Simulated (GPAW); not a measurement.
# HfB (Fm-3m) in GPAW: settings compared, part 3 of 3

GPAW 26.7.0. The steps go on from the part before.

## 4. Relaxation of cell and atoms, LDA

File run.py:

```python
from ase import Atoms
from ase.filters import FrechetCellFilter
from ase.io import write
from ase.optimize import BFGS
from gpaw import GPAW, PW

atoms = Atoms(['Hf', 'B'],
              cell=[[0.0, 2.31, 2.31],
                    [2.31, 0.0, 2.31],
                    [2.31, 2.31, 0.0]],
              scaled_positions=[[0.5, 0.5, 0.5],
                                [0.0, 0.0, 0.0]],
              pbc=True)

calc = GPAW(mode=PW(800),
            xc='LDA',
            kpts={'size': (10, 10, 10), 'gamma': True},
            occupations={'name': 'fermi-dirac', 'width': 0.05},
            nbands=17,
            convergence={'density': 1e-05, 'forces': 0.0001},
            maxiter=150,
            txt='gpaw.txt')
atoms.calc = calc
opt = BFGS(FrechetCellFilter(atoms), trajectory='relax.traj', logfile='-')
done = opt.run(fmax=0.02, steps=60)
calc.write('gs.gpw')
write('result.traj', atoms)
print('Converged:', done)
print('Cell:', atoms.cell.cellpar().round(4))
print('Volume:', round(atoms.get_volume(), 4))
print(atoms.get_scaled_positions().round(5))
```

Potentials or basis: the program's PAW data sets (release 1.2.1) made for this functional, pw.

Command:

```bash
> OMP_NUM_THREADS=1 python run.py
```

gpaw.txt:

```text
__  _  _
 | _ |_)|_||  |
 |__||  | ||/\| - 26.7.0

Input parameters:
  mode=PW(ecut=800.0),
  convergence={'density': 1e-05, 'forces': 0.0001},
  kpts=MonkhorstPack(size=(10, 10, 10), gamma=True),
  maxiter=150,
  nbands=17,
  occupations=Occupations(name='fermi-dirac', width=0.05),
  xc=XC(name='LDA')

Diagonalizing LCAO Hamiltonian
Converting LCAO to pw mode

               Hf

       B

Atoms  # Å, Bohr magnetons
|   | symbol |        x |        y |        z |    initial magnetic moments |
|---|--------|----------|----------|----------|-----------------------------|
| 0 |     Hf | 2.310000 | 2.310000 | 2.310000 | ( 0.0000,  0.0000,  0.0000) |
| 1 |      B | 0.000000 | 0.000000 | 0.000000 | ( 0.0000,  0.0000,  0.0000) |

Unit cell  # Å
| periodic |        x |        y |        z |  lengths |    angles |
|----------|----------|----------|----------|----------|-----------|
|      yes | 0.000000 | 2.310000 | 2.310000 | 3.266833 | 60.000000 |
|      yes | 2.310000 | 0.000000 | 2.310000 | 3.266833 | 60.000000 |
|      yes | 2.310000 | 2.310000 | 0.000000 | 3.266833 | 60.000000 |

Number of symmetries: 48
Symmetry operations  # r_c * U_cc + t_c -> r_c
|    | kind |            matrix            |
|----|------|------------------------------|
|  0 |  σ   |  1, 0, 0,  1, 0,-1,  1,-1, 0 |
|  1 |  C2  |  1, 0, 0,  1,-1, 0,  1, 0,-1 |
|  2 |  E   |  1, 0, 0,  0, 1, 0,  0, 0, 1 |
|  3 |  σ   |  1, 0, 0,  0, 0, 1,  0, 1, 0 |
|  4 |  C4  |  1, 0,-1,  1, 0, 0,  1,-1, 0 |
|  5 |  S6  |  1, 0,-1,  1,-1, 0,  1, 0, 0 |
|  6 |  σ   |  1, 0,-1,  0, 1,-1,  0, 0,-1 |
|  7 |  C3  |  1, 0,-1,  0, 0,-1,  0, 1,-1 |
|  8 |  S6  |  1,-1, 0,  1, 0, 0,  1, 0,-1 |
[... 173 lines left out ...]
SCF iterations
|iter     | |      energy | eigst |  dens |force |
|---------|-|-------------|-------|-------|------|
|iter:   1| |  -17.381497 | -0.28 |       |      |
|iter:   2| |  -17.165557 | -2.61 | -0.96 |      |
|iter:   3| |  -16.477492 | -1.60 | -1.02 |      |
|iter:   4| |  -16.489535 | -3.61 | -1.86 |      |
|iter:   5| |  -16.494344 | -4.20 | -2.15 |      |
|iter:   6| |  -16.494338c| -6.43 | -3.46 |      |
|iter:   7| |  -16.494337c| -7.75c| -4.02 |      |
|iter:   8| |  -16.494337c| -7.74c| -4.64 |      |
|iter:   9| |  -16.494337c| -8.87c| -6.03c|      |
|iter:  10| |  -16.494337c| -9.82c| -6.38c|-29.50c|

Converged in 10 steps
Energy contributions relative to reference atoms: (reference = -410303.942772)

Energy contributions:
  Kinetic:          33.409412
  Coulomb:         -29.218407
  Zero:             -0.494446
  External:          0.000000
  Xc:              -20.185619
  Entropy:          -0.010554
  Spinorbit:         0.000000
  ----------------------------
  Free energy:     -16.499614
  Extrapolated:    -16.494337
[... 43 lines left out ...]
       B

Atoms  # Å, Bohr magnetons
|   | symbol |         x |        y |        z |    initial magnetic moments |
|---|--------|-----------|----------|----------|-----------------------------|
| 0 |     Hf |  2.335245 | 2.335245 | 2.335245 | ( 0.0000,  0.0000,  0.0000) |
| 1 |      B | -0.000000 | 0.000000 | 0.000000 | ( 0.0000,  0.0000,  0.0000) |

Unit cell  # Å
| periodic |        x |         y |         z |  lengths |    angles |
|----------|----------|-----------|-----------|----------|-----------|
|      yes | 0.000000 |  2.335245 |  2.335245 | 3.302536 | 60.000000 |
|      yes | 2.335245 | -0.000000 |  2.335245 | 3.302536 | 60.000000 |
|      yes | 2.335245 |  2.335245 | -0.000000 | 3.302536 | 60.000000 |

Number of symmetries: 48
Symmetry operations  # r_c * U_cc + t_c -> r_c
|    | kind |            matrix            |
|----|------|------------------------------|
|  0 |  σ   |  1, 0, 0,  1, 0,-1,  1,-1, 0 |
|  1 |  C2  |  1, 0, 0,  1,-1, 0,  1, 0,-1 |
|  2 |  E   |  1, 0, 0,  0, 1, 0,  0, 0, 1 |
|  3 |  σ   |  1, 0, 0,  0, 0, 1,  0, 1, 0 |
[... 198 lines left out ...]
  External:          0.000000
  Xc:              -19.222507
  Entropy:          -0.012003
  Spinorbit:         0.000000
  ----------------------------
  Free energy:     -16.579976
  Extrapolated:    -16.573974
[... 43 lines left out ...]
       B

Atoms  # Å, Bohr magnetons
|   | symbol |        x |         y |         z |    initial magnetic moments |
|---|--------|----------|-----------|-----------|-----------------------------|
| 0 |     Hf | 2.375133 |  2.375133 |  2.375133 | ( 0.0000,  0.0000,  0.0000) |
| 1 |      B | 0.000000 | -0.000000 | -0.000000 | ( 0.0000,  0.0000,  0.0000) |

Unit cell  # Å
| periodic |        x |         y |        z |  lengths |    angles |
|----------|----------|-----------|----------|----------|-----------|
|      yes | 0.000000 |  2.375133 | 2.375133 | 3.358946 | 60.000000 |
|      yes | 2.375133 | -0.000000 | 2.375133 | 3.358946 | 60.000000 |
|      yes | 2.375133 |  2.375133 | 0.000000 | 3.358946 | 60.000000 |

Number of symmetries: 48
Symmetry operations  # r_c * U_cc + t_c -> r_c
|    | kind |            matrix            |
|----|------|------------------------------|
|  0 |  σ   |  1, 0, 0,  1, 0,-1,  1,-1, 0 |
|  1 |  C2  |  1, 0, 0,  1,-1, 0,  1, 0,-1 |
|  2 |  E   |  1, 0, 0,  0, 1, 0,  0, 0, 1 |
|  3 |  σ   |  1, 0, 0,  0, 0, 1,  0, 1, 0 |
|  4 |  C4  |  1, 0,-1,  1, 0, 0,  1,-1, 0 |
|  5 |  S6  |  1, 0,-1,  1,-1, 0,  1, 0, 0 |
|  6 |  σ   |  1, 0,-1,  0, 1,-1,  0, 0,-1 |
|  7 |  C3  |  1, 0,-1,  0, 0,-1,  0, 1,-1 |
|  8 |  S6  |  1,-1, 0,  1, 0, 0,  1, 0,-1 |
[... 173 lines left out ...]
SCF iterations
|iter     | |      energy | eigst |  dens |force |
|---------|-|-------------|-------|-------|------|
|iter:   1| |  -16.673609 | -0.48 |       |      |
|iter:   2| |  -16.664288 | -3.41 | -1.69 |      |
|iter:   3| |  -16.622449 | -2.64 | -1.72 |      |
|iter:   4| |  -16.623507 | -4.07 | -2.43 |      |
|iter:   5| |  -16.623910c| -5.24 | -3.01 |      |
|iter:   6| |  -16.624027c| -6.10 | -3.29 |      |
|iter:   7| |  -16.624028c| -8.09c| -4.49 |      |
|iter:   8| |  -16.624028c| -8.19c| -4.91 |      |
|iter:   9| |  -16.624028c| -9.43c| -6.53c|      |
|iter:  10| |  -16.624028c|-10.15c| -6.80c|-30.56c|

Converged in 10 steps
Energy contributions relative to reference atoms: (reference = -410303.942772)

Energy contributions:
  Kinetic:          19.428864
  Coulomb:         -17.784549
  Zero:             -0.482408
  External:          0.000000
  Xc:              -17.778977
  Entropy:          -0.013917
  Spinorbit:         0.000000
  ----------------------------
  Free energy:     -16.630986
  Extrapolated:    -16.624028
[... 43 lines left out ...]
       B

Atoms  # Å, Bohr magnetons
|   | symbol |        x |         y |         z |    initial magnetic moments |
|---|--------|----------|-----------|-----------|-----------------------------|
| 0 |     Hf | 2.378363 |  2.378363 |  2.378363 | ( 0.0000,  0.0000,  0.0000) |
| 1 |      B | 0.000000 | -0.000000 | -0.000000 | ( 0.0000,  0.0000,  0.0000) |

Unit cell  # Å
| periodic |        x |        y |         z |  lengths |    angles |
|----------|----------|----------|-----------|----------|-----------|
|      yes | 0.000000 | 2.378363 |  2.378363 | 3.363513 | 60.000000 |
|      yes | 2.378363 | 0.000000 |  2.378363 | 3.363513 | 60.000000 |
|      yes | 2.378363 | 2.378363 | -0.000000 | 3.363513 | 60.000000 |

Number of symmetries: 48
Symmetry operations  # r_c * U_cc + t_c -> r_c
|    | kind |            matrix            |
|----|------|------------------------------|
|  0 |  σ   |  1, 0, 0,  1, 0,-1,  1,-1, 0 |
|  1 |  C2  |  1, 0, 0,  1,-1, 0,  1, 0,-1 |
|  2 |  E   |  1, 0, 0,  0, 1, 0,  0, 0, 1 |
|  3 |  σ   |  1, 0, 0,  0, 0, 1,  0, 1, 0 |
|  4 |  C4  |  1, 0,-1,  1, 0, 0,  1,-1, 0 |
|  5 |  S6  |  1, 0,-1,  1,-1, 0,  1, 0, 0 |
|  6 |  σ   |  1, 0,-1,  0, 1,-1,  0, 0,-1 |
|  7 |  C3  |  1, 0,-1,  0, 0,-1,  0, 1,-1 |
|  8 |  S6  |  1,-1, 0,  1, 0, 0,  1, 0,-1 |
[... 173 lines left out ...]
SCF iterations
|iter     | |      energy | eigst |  dens |force |
|---------|-|-------------|-------|-------|------|
|iter:   1| |  -16.624694 | -2.69 |       |      |
|iter:   2| |  -16.624631 | -5.60 | -2.78 |      |
|iter:   3| |  -16.624337c| -4.80 | -2.82 |      |
|iter:   4| |  -16.624345c| -6.27 | -3.54 |      |
|iter:   5| |  -16.624346c| -7.44c| -4.11 |      |
|iter:   6| |  -16.624347c| -8.28c| -4.39 |      |
|iter:   7| |  -16.624347c| -9.39c| -5.60c|      |
|iter:   8| |  -16.624347c|-10.09c| -5.99c|-30.32c|

Converged in 8 steps
Energy contributions relative to reference atoms: (reference = -410303.942772)

Energy contributions:
  Kinetic:          18.795257
  Coulomb:         -17.264638
  Zero:             -0.481842
  External:          0.000000
  Xc:              -17.666102
  Entropy:          -0.014043
  Spinorbit:         0.000000
  ----------------------------
  Free energy:     -16.631368
  Extrapolated:    -16.624347
[... 26 lines left out ...]
Stress tensor  # eV/Ang^3
|         x |         y |         z |
|-----------|-----------|-----------|
| -0.000260 |  0.000000 |  0.000000 |
|  0.000000 | -0.000260 | -0.000000 |
|  0.000000 | -0.000000 | -0.000260 |

Forces  # eV/Ang
|       x |       y |       z |
|---------|---------|---------|
| 0.00000 | 0.00000 | 0.00000 |  # Hf   0
| 0.00000 | 0.00000 | 0.00000 |  # B    1

# Writing to gs.gpw (mode='')
```

Wall time 73 s (1 thread of Arm Neoverse V2, shared host); peak memory 0.25 GiB.

What came out:

```yaml
Free_energy: -16.6314 eV
Relaxed_volume: 13.45 Å³/atom
Relaxed_cell: a = 3.364 Å, b = 3.364 Å, c = 3.364 Å, α = 60.00°, β = 60.00°, γ = 60.00°
Space_group_after_relaxing_to_0.05_Å: Fm-3m (No. 225)
Energy_gained_by_relaxing: 65.0 meV/atom
Ionic_steps: 4
Pressure_after_relaxing: 0.0 GPa
Band_gap_on_the_k_mesh: none (metal or under the smearing width)
```

Step by step:
| step | energy change (eV) | largest force (eV/Å) | pressure (GPa) | volume (Å³) |
| --- | --- | --- | --- | --- |
| 1 | 0.0000 | 0.0000 | 19.78 | 24.65 |
| 2 | -0.0796 | 0.0000 | 11.66 | 25.47 |
| 3 | -0.1297 | 0.0000 | 0.82 | 26.80 |
| 4 | -0.1300 | 0.0000 | 0.04 | 26.91 |

Final structure:
```
CELL_PARAMETERS angstrom
0.00000 2.37836 2.37836
2.37836 0.00000 2.37836
2.37836 2.37836 0.00000
ATOMIC_POSITIONS crystal
Hf 0.50000 0.50000 0.50000
B 0.00000 0.00000 0.00000
```

Caveat: the real-space grid changes only in steps as the cell moves.

## 5. Summary

| level | potentials or basis | eigensolver | gap on the mesh (eV) | pressure (GPa) | relaxed volume (Å³/atom) |
| --- | --- | --- | --- | --- | --- |
| BLYP+D3(BJ) | PAW data sets generated in the run's folder for this functional, pw | davidson | none | 0.1 | 13.79 |
| BLYP+D4 | PAW data sets generated in the run's folder for this functional, pw | davidson | none | 0.1 | 14.03 |
| LDA | the program's PAW data sets (release 1.2.1) made for this functional, pw | - | none | 0.0 | 13.45 |

Alike in all rows: task relaxation of cell and atoms; no spin polarisation; cell relaxed; k mesh 10 × 10 × 10; cutoff (eV) 800; smearing fermi-dirac 0.05 eV.

Caveats: the real-space grid changes only in steps as the cell moves; pairwise dispersion overbinds metals, which lowers pressure and volume (some runs).

Absolute energies hang on the potentials; compare differences alone.
